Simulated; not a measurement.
**Mg2Pd: how the settings move a single-point run**

Aim: see which settings change the result for Mg2Pd, by how much, and at what cost.

Method: reference: DFT, r2SCAN, all-electron PAW with datasets made for the crystal, scalar-relativistic.

3 further runs of the same task are left out: 3 that didn't finish. Runs told in other sessions of the task aren't counted.

## Step 1: The starting structure

Symmetry: I4/mmm, No. 139, tetragonal system. Conventional cell: a = 3.240 Å, b = 3.240 Å, c = 10.080 Å, α = 90.00°, β = 90.00°, γ = 90.00°. Around Mg (site symmetry 4mm) lie 4 Pd at 2.73 Å and 5 Mg at 2.97 to 3.09 Å. Around Pd (site symmetry 4/mmm) lie 8 Mg at 2.73 Å.

As a file:

```xyz
3
Lattice="-1.6200 1.6200 5.0401 1.6200 -1.6200 5.0401 1.6200 1.6200 -5.0401" Properties=species:S:1:pos:R:3 pbc="T T T"
Mg    0.0000    0.0000    6.5241
Mg    0.0000    0.0000    3.5561
Pd    0.0000    0.0000    0.0000
```

## Step 2: Reference

The input, input.yaml:

```yaml
crystal:
  lattice:
    - [-1.6200259, 1.6200259, 5.04011328]
    - [1.6200259, -1.6200259, 5.04011328]
    - [1.6200259, 1.6200259, -5.04011328]
  atoms:
    - { symbol: Mg, position: [0.64721661, 0.64721661, 0.0] }
    - { symbol: Mg, position: [0.35278339, 0.35278339, 0.0] }
    - { symbol: Pd, position: [0.0, 0.0, 0.0] }
kpoints:
  mp_grid: { grid: [13, 13, 13] }
scf:
  occupations: { method: fermi_dirac, width: 0.05 }
hamiltonian:
  xc: r2scan
  pseudopotentials: { kind: all_electron, datasets: crystal }
output:
  forces: true
  stress: true
  eigenvalues: true
  efg: { contact_densities: true }
```

Started as:

```console
$ dft run input.yaml --threads 1 --pin off --max-ram 3072MiB --backend cpu --events-out ev --progress --plain --runs-dir out
```

Excerpt of the output:

```text
[...]
Basis set: ecut = 240 eV, 429 PW (Γ), FFT grids on a1+a3, a2+a3, a3, exchange–correlation on 72×72×120 points (27 copies of the dense FFT grid, shifted against one another)
[...]
k-points: 196 of 2197
[...]
SCF iter   1: F=—  HF=-148236.113034 eV  |F-HF|=—  |Δ(HF+E_count)|=         —  Δρ=3.44e-2  dr2=8.81e-1  dr2_τ=4.05e-3  ethr=2.12e-3  ⟨swp⟩=3.4  Hψ=24368  notcnv=0
preconditioner: auto → Kerker (q_TF=auto, 2.582 Å⁻¹)  [metal: Δε(μ)=0.037 eV  Ē_g=7.566 eV  σ=0.050 eV  W_gap=0.18  n_scr=12 (ndim 8)  ℏωp=19.1 eV  f_vac=0.000  D(μ)=0.81/eV (n_scr^D=2)]
SCF iter   2: F=—  HF=-148235.994815 eV  |F-HF|=—  |Δ(HF+E_count)|=   1.18e-1  Δρ=1.70e-2  dr2=4.22e-1  dr2_τ=3.09e-4  ethr=2.12e-3  ⟨swp⟩=2.5  Hψ=9170  notcnv=0
[...]
SCF iter  13: F=—  HF=-148235.966709 eV  |F-HF|=—  |Δ(HF+E_count)|=   3.36e-8  Δρ=7.46e-6  dr2=3.89e-8  dr2_τ=7.34e-11  ethr=1.20e-10  ⟨swp⟩=3.1  Hψ=11090  notcnv=0
SCF iter  14: F=-148235.966709 eV  HF=-148235.966709 eV  |F-HF|=4.66e-10  |Δ(HF+E_count)|=   1.51e-9  Δρ=1.70e-6  dr2=1.83e-9  dr2_τ=3.47e-12  ethr=1.02e-10  ⟨swp⟩=3.0  Hψ=8784  notcnv=0
[...]
SCF converged after 14 iterations
Free energy (F): -148235.966707 eV
[...]
E sigma→0 (E₀):  -148235.963268 eV
[...]
Fermi energy:    10.779725 eV
[...]
  P = ⅓ Tr σ = 0.2348 GPa (2.348 kbar)
[...]
```

It took 60 s on 1 thread of AMD EPYC 9R14 (Zen 4), shared host; peak memory 1 GiB.

## Step 3: A further run, with the input changed

Changes to input.yaml since step 2:

```diff
@@ -13,2 +13,3 @@
   occupations: { method: fermi_dirac, width: 0.05 }
+  convergence: { dr2_threshold: 0.0001 }
 hamiltonian:
```

Started as:

```console
$ dft run input.yaml --threads 1 --pin off --max-ram 3072MiB --backend cpu --events-out ev --progress --plain --runs-dir out
```

The program printed:

```text
Warning: scf.convergence.dr2_threshold = 1e-4 eV is looser than this run's default, which is 1e-7 eV or tighter. The error in the forces grows as the threshold's square root, so leave the key out unless less accurate forces are enough
Warning: output.stress: scf.convergence.dr2_threshold = 1e-4 eV is looser than the 9.375e-8 eV advised for a printed stress on datasets or a basis made for the crystal, by an estimate of what a threshold leaves in their stress. Set scf.convergence.dr2_threshold to 9.375e-8 eV or tighter
basis.fft_grid_basis auto: the FFT boxes are laid along the combinations [[1, 0, 1], [0, 1, 1], [0, 0, 1]] of the cell's own vectors, 3.240, 3.240 and 5.536 Å long. The dense box has 24×24×40 points. Along the cell's own vectors, as sized, it would have 40×40×40, 2.78 times as many. Of the 16 symmetry operations that the crystal satisfies within crystal.symmetry.tolerance (time reversal apart; of a slab, those that keep its plane) the dense box along the cell's own vectors carries 16, and the one as laid loses 12 of those. basis.fft_grid_basis: typed keeps the cell's own vectors: state it where this run's energies or levels are differenced outside the engine with another run's, or held beside a run that keeps those vectors.
hamiltonian.pseudopotentials.datasets: crystal makes datasets for this crystal and solves the spheres of its atoms anew in each pass: cutoff 240.0 eV, the density's 1680.0 eV; for an error of 0.50 meV an atom under PBE, 1.5 meV for the cell; an energy difference from a run of another recipe may be off by several times the error for the cell, under r2SCAN by more, where some 0.1 meV an atom stays at smaller errors; Mg in spheres of 1.349 Å, 10 of its electrons in bands; Pd in spheres of 1.376 Å, 18 of its electrons in bands
Pd: output.efg is read without spin–orbit coupling, which moves field gradients at and beside such atoms by some per cent and up to a factor of two; PAW files take it under magnetization.noncollinear and magnetization.spin_orbit
Engine: dft
Pseudopotentials: kind: all_electron
Pseudopotential: Mg, paw, valence charge 10, recommended cutoff 240 eV (normal), Koelling and Harmon's equation, gaussian nucleus
Pseudopotential: Pd, paw, valence charge 18, recommended cutoff 240 eV (normal), Koelling and Harmon's equation, gaussian nucleus
Functional definition: r2SCAN
  parameter k0 = 0.174
  parameter k1 = 0.065
  parameter a1 = 4.9479
  exchange = r2scan_x(k0 = k0, k1 = k1, a1 = a1)
  correlation = r2scan_c
Crystal: 3 atoms, lattice volume = 52.911 Å³
Basis set: ecut = 240 eV, 429 PW (Γ), FFT grids on a1+a3, a2+a3, a3, exchange–correlation on 72×72×120 points (27 copies of the dense FFT grid, shifted against one another)
Bands: 23, of which v1, the nominal top of the filled ones, is band 19 counted from 1 (18 counted from 0)
Symmetry: 16 space group operations
Space group: I4/mmm (ITA 139), of the structure as read, at distance tolerance 3.8e-5 Å
k-points: 196 of 2197
Non-local potential: Mg, projectors of the file, l = 0: 3, l = 1: 3
Non-local potential: Pd, projectors of the file, l = 0: 2, l = 1: 2, l = 2: 2
PAW form: soft (Blöchl's): semilocal exchange-correlation on the pseudo side does not see the compensation charge
PAW one-centre angular grid: Mg, 302 points (default); XC on its mesh's 2009 points in the sphere
PAW one-centre angular grid: Pd, 590 points (default); XC on its mesh's 1877 points in the sphere
Initial density: superposition of atomic densities (neutral atoms: chi_scale 0, normalization atom)
Initial wavefunctions: pseudopotential atomic-orbital guess
Functional: x = r2scan, c = r2scan; τ floored in thin density (d = 2e-4 eV/Å³)
iter 1 solved again at ethr=2.12e-3 eV; its pass at ethr=1.00e-1 eV (dr2=8.06e-1 eV) is discarded
SCF iter   1: F=—  HF=-148236.116114 eV  |F-HF|=—  |Δ(HF+E_count)|=         —  Δρ=3.44e-2  dr2=8.81e-1  dr2_τ=4.05e-3  ethr=2.12e-3  ⟨swp⟩=3.4  Hψ=24368  notcnv=0
preconditioner: auto → Kerker (q_TF=auto, 2.582 Å⁻¹)  [metal: Δε(μ)=0.037 eV  Ē_g=7.566 eV  σ=0.050 eV  W_gap=0.18  n_scr=12 (ndim 8)  ℏωp=19.1 eV  f_vac=0.000  D(μ)=0.81/eV (n_scr^D=2)]
SCF iter   2: F=—  HF=-148235.998551 eV  |F-HF|=—  |Δ(HF+E_count)|=   1.18e-1  Δρ=1.70e-2  dr2=4.23e-1  dr2_τ=3.20e-4  ethr=2.12e-3  ⟨swp⟩=2.4  Hψ=9139  notcnv=0
SCF iter   3: F=—  HF=-148235.964590 eV  |F-HF|=—  |Δ(HF+E_count)|=   3.40e-2  Δρ=1.25e-2  dr2=2.31e-1  dr2_τ=2.24e-5  ethr=1.11e-3  ⟨swp⟩=2.8  Hψ=11128  notcnv=0  defer=17
SCF iter   4: F=—  HF=-148235.971384 eV  |F-HF|=—  |Δ(HF+E_count)|=   6.79e-3  Δρ=7.05e-3  dr2=9.15e-2  dr2_τ=5.55e-5  ethr=6.09e-4  ⟨swp⟩=3.4  Hψ=9737  notcnv=0  defer=29
SCF iter   5: F=—  HF=-148235.966257 eV  |F-HF|=—  |Δ(HF+E_count)|=   5.13e-3  Δρ=3.73e-3  dr2=2.09e-2  dr2_τ=3.12e-5  ethr=2.41e-4  ⟨swp⟩=2.8  Hψ=11175  notcnv=0  defer=12
SCF iter   6: F=—  HF=-148235.965201 eV  |F-HF|=—  |Δ(HF+E_count)|=   1.06e-3  Δρ=1.97e-3  dr2=5.27e-3  dr2_τ=2.02e-6  ethr=5.51e-5  ⟨swp⟩=3.2  Hψ=9538  notcnv=0  defer=6
SCF iter   7: F=—  HF=-148235.966722 eV  |F-HF|=—  |Δ(HF+E_count)|=   1.52e-3  Δρ=1.23e-3  dr2=1.66e-3  dr2_τ=8.64e-7  ethr=1.39e-5  ⟨swp⟩=2.4  Hψ=10467  notcnv=0  defer=5
SCF iter   8: F=—  HF=-148235.966726 eV  |F-HF|=—  |Δ(HF+E_count)|=   3.96e-6  Δρ=6.53e-4  dr2=7.86e-4  dr2_τ=2.15e-6  ethr=4.36e-6  ⟨swp⟩=2.2  Hψ=8335  notcnv=0  defer=2
SCF iter   9: F=—  HF=-148235.966686 eV  |F-HF|=—  |Δ(HF+E_count)|=   4.03e-5  Δρ=3.81e-4  dr2=2.60e-4  dr2_τ=8.02e-8  ethr=2.07e-6  ⟨swp⟩=2.6  Hψ=8405  notcnv=0  defer=2
iter 10 solved again at ethr=2.71e-8 eV; its pass at ethr=6.83e-7 eV (dr2=1.03e-5 eV) is discarded
SCF iter  10: F=-148235.966668 eV  HF=-148235.966671 eV  |F-HF|=2.93e-6  |Δ(HF+E_count)|=   1.43e-5  Δρ=7.87e-5  dr2=9.35e-6  dr2_τ=7.94e-10  ethr=2.71e-8  ⟨swp⟩=3.7  Hψ=18200  notcnv=0  defer=1
eigensolver tolerance schedule: the retry pair's looser diagonalisation over-reported the residual by 0.10 of it (diagonalisation noise at 0.10 of the residual, at the tolerance the schedule requests for it); recorded, not acted on — ethr = c·dr2/N_el stays at c = 1.0e-1
651 of the run's printed levels, from -76.07 eV on, may lie off, as they stand: their residual norms reach 0.0028 eV (residual_norms_ev in the JSON report holds each one's)
SCF 1 converged in 10 iterations: F = -148235.966703 eV  dr2 = 9.35e-6
  Residual-converged pass: ⟨swp⟩=3.7  Hψ=10906  notcnv=0  max |occ|·‖R‖ = 2.1e-4 eV (tolerance 2.1e-4 eV)  dr2=9.21e-6  dr2_τ=8.72e-10  dr2_onsite=4.10e-5  max |Δocc| = 1.7e-8
SCF converged after 10 iterations
Free energy (F): -148235.966703 eV
Harris-Foulkes:  -148235.966706 eV  (|F-HF|=2.93e-6)
Internal energy: -148235.959832 eV  (E = F + TS)
E sigma→0 (E₀):  -148235.963268 eV
Entropy (-TS):   -0.006871 eV (-2.290 meV/atom)
Past the cutoff: the bands carry plane waves up to 2.50 times it, of which those up to 1.5 times it add -0.000927 eV an atom, each by itself; the spheres take 0.000877 eV an atom off the energy for waves past 2.50 times it
Past the cutoffs: a stress includes 0.0053 GPa for waves and charges beyond them, in addition to the slope of what the spheres take
In the spheres:  the bands' charges fall short by 2.6e-6 e at most (sound up to 1e-3)
Fermi energy:    10.779489 eV
--- Per-component energies (eV) ---
  The terms above E_closure are by the made datasets' own strengths, without shells solved beside the bands.
--- Forces (eV/Å), atoms counted from 1 ---
  atom   1  Mg    -0.00000000    -0.00000000    -0.05513921
  atom   2  Mg    -0.00000000    -0.00000000     0.05513921
  atom   3  Pd     0.00000000     0.00000000     0.00000000
  max |Σ_I F_I| component: 2.08e-17 eV/Å
--- Stress (GPa, compression-positive) ---
        0.406122       0.000000       0.000000
        0.000000       0.406122      -0.000000
       -0.000000       0.000000      -0.093039
  P = ⅓ Tr σ = 0.2397 GPa (2.397 kbar)
--- PAW observables at the nuclei: V_zz in 10²¹ V/m², potentials from the cell's mean, atoms counted from 1 ---
  atom   1  Mg V_zz =    +0.501619   η = 0.0000   by run symmetry: allowed
            electrostatic potential = -1104.981532 V   contact ρ = 7787.902763 e/Å³
  atom   2  Mg V_zz =    +0.501619   η = 0.0000   by run symmetry: allowed
            electrostatic potential = -1104.981532 V   contact ρ = 7787.902763 e/Å³
  atom   3  Pd V_zz =    +0.793678   η = 0.0000   by run symmetry: allowed
            electrostatic potential = -7245.175550 V   contact ρ = 864260.011811 e/Å³
--- Band table (eV; the first three rows and the last of 196) ---
  k-point 0: bands = ["-76.0717", "-67.7164", "-67.7118", "-40.9821", "-40.9646", "-40.9646", "-32.8605", "-32.8198", "-32.8186", "-32.8186", "-32.8092", "-32.8092", "2.9744", "6.3727", "6.8175", "8.1059", "8.1059", "8.4868", "9.6827", "11.1627", "17.9169"]
  k-point 1: bands = ["-76.0715", "-67.7162", "-67.7118", "-40.9818", "-40.9666", "-40.9666", "-32.8598", "-32.8225", "-32.8196", "-32.8163", "-32.8108", "-32.8099", "3.1674", "6.4919", "6.8902", "7.9100", "8.0325", "8.3906", "10.0523", "11.2240", "16.8884"]
  k-point 2: bands = ["-76.0709", "-67.7157", "-67.7118", "-40.9808", "-40.9723", "-40.9723", "-32.8580", "-32.8257", "-32.8222", "-32.8151", "-32.8145", "-32.8117", "3.7342", "6.8133", "7.1097", "7.5912", "7.8315", "8.1234", "10.8691", "11.4378", "15.5937"]
  k-point 195: bands = ["-76.0716", "-67.7150", "-67.7132", "-40.9819", "-40.9668", "-40.9644", "-32.8408", "-32.8400", "-32.8202", "-32.8196", "-32.8089", "-32.8082", "4.3703", "4.9034", "6.8306", "7.5510", "8.1080", "8.1421", "8.4409", "16.2854", "16.6878"]
```

Wall time 38 s (1 thread of AMD EPYC 9R14 (Zen 4), shared host); peak memory 1 GiB.

## Step 4: Can this result be trusted?

The program finished normally, with warnings (crystal datasets made, force scf threshold loose, gradients without spin orbit). Its log warns: «scf.convergence.dr2_threshold = 1e-4 eV is looser than this run's default, which is 1e-7 eV or tighter. The error in the forces grows as the threshold's square root ...»

The suspect setting: scf.convergence.dr2_threshold is 0.0001. The threshold is looser than the default, so the loop may stop short of self-consistency.

The way back: delete scf.convergence.dr2_threshold (the default then holds).

Same state: the changed convergence setting leaves the energy within 0.5 meV/atom. Cost: 10 SCF cycles against 14, 38 s against 60 s.

## Step 5: Side by side

| run | ending | energy change | pressure (GPa) | gap (eV) | force (eV/Å) | cycles | time |
| --- | --- | --- | --- | --- | --- | --- | --- |
| reference | converged | 0 | 0.2 | 0.00 | 0.05 | 14 | 60 s |
| 1: dr2_threshold 0.0001 | converged | 0.0 meV/atom | 0.2 | 0.00 | 0.06 | 10 | 38 s |

Residual by cycle in the longest SCF loop of each run; runs are numbered as in the table. The quantity is the density residual dr2, in eV.

| cycle | reference | run 1 |
| --- | --- | --- |
| 1 | 0.881 | 0.881 |
| 2 | 0.422 | 0.423 |
| 3 | 0.137 | 0.231 |
| 5 | 0.00124 | 0.0209 |
| 6 | 0.0033 | 0.00527 |
| 7 | 2.0e-4 | 0.00166 |
| 8 | 6.4e-5 | 7.9e-4 |
| 9 | 2.1e-5 | 2.6e-4 |
| 10 | 1.0e-6 | 9.4e-6 |
| 12 | 4.5e-8 | - |
| 13 | 3.9e-8 | - |
| 14 | 1.8e-9 | - |

What this shows: The changed convergence setting doesn't alter the result here (within 0.5 meV/atom). Cost: 10 SCF cycles against 14, 38 s against 60 s.
